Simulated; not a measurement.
Program: an electronic-structure code.

The input (input.yaml):

```yaml
accuracy: low
crystal:
  lattice:
    - [6.432159, 0.0, 0.0]
    - [0.0, 10.586024, 0.0]
    - [0.0, 0.0, 19.82412]
  atoms:
    - { symbol: Tl, position: [0.0, 0.0, 0.0504436] }
    - { symbol: In, position: [0.25, 0.7342755, 0.1315589] }
    - { symbol: In, position: [0.0, 0.5, 0.0504436] }
    - { symbol: In, position: [0.25, 0.2657245, 0.1315589] }
    - { symbol: Tl, position: [0.0, 0.0, 0.2126742] }
    - { symbol: In, position: [0.25, 0.7342755, 0.2937896] }
    - { symbol: In, position: [0.0, 0.5, 0.2126742] }
    - { symbol: In, position: [0.25, 0.2657245, 0.2937896] }
    - { symbol: Tl, position: [0.5, 0.0, 0.0504436] }
    - { symbol: In, position: [0.75, 0.7342755, 0.1315589] }
    - { symbol: In, position: [0.5, 0.5, 0.0504436] }
    - { symbol: In, position: [0.75, 0.2657245, 0.1315589] }
    - { symbol: Tl, position: [0.5, 0.0, 0.2126742] }
    - { symbol: In, position: [0.75, 0.7342755, 0.2937896] }
    - { symbol: In, position: [0.5, 0.5, 0.2126742] }
    - { symbol: In, position: [0.75, 0.2657245, 0.2937896] }
    - { symbol: C, position: [0.7398948, 0.7409039, 0.5777824] }
    - { symbol: H, position: [0.7291355, 0.6438257, 0.5596227] }
    - { symbol: H, position: [0.8833811, 0.7842655, 0.5596227] }
    - { symbol: H, position: [0.6072721, 0.7955631, 0.5596227] }
    - { symbol: H, position: [0.7398948, 0.7409039, 0.6327659] }
basis:
  ecutwfc: 420.0
kpoints:
  mp_grid: { grid: [2, 1, 1] }
hamiltonian:
  xc: pbe
scf:
  occupations: { method: fermi_dirac, width: 0.15 }
  lower_state_search: "off"
  max_iter: 100
md:
  timestep: 0.5
  n_steps: 25
  ensemble: nve
  initial_velocities: zero
  seed: 690347
  initial_site_velocities:
    - { site: 16, velocity: [0.0, 0.0, -0.042476] }
    - { site: 17, velocity: [0.0, 0.0, -0.042476] }
    - { site: 18, velocity: [0.0, 0.0, -0.042476] }
    - { site: 19, velocity: [0.0, 0.0, -0.042476] }
    - { site: 20, velocity: [0.0, 0.0, -0.042476] }
  constraints: [{ sites: [0, 2, 8, 10] }]
  friction: 0.01
```

Command:

```bash
$ dft run input.yaml --threads 2 --pin off --max-ram 5120MiB --backend cpu --events-out ev --progress --plain --runs-dir out
```

**Question.** Does this input run?

**Answer.** The program refused the input.

```
Error: invalid value for `md.friction`: only applies to ensemble: nvt_langevin or npt_langevin — drop it or switch ensemble
```

Time and hardware: the PBE dynamics run behind this (21 atoms in its input) lasted 0.02 s of wall time on 2 threads of Intel Xeon 6975P-C (Granite Rapids). The host was shared, and the program was a development build.
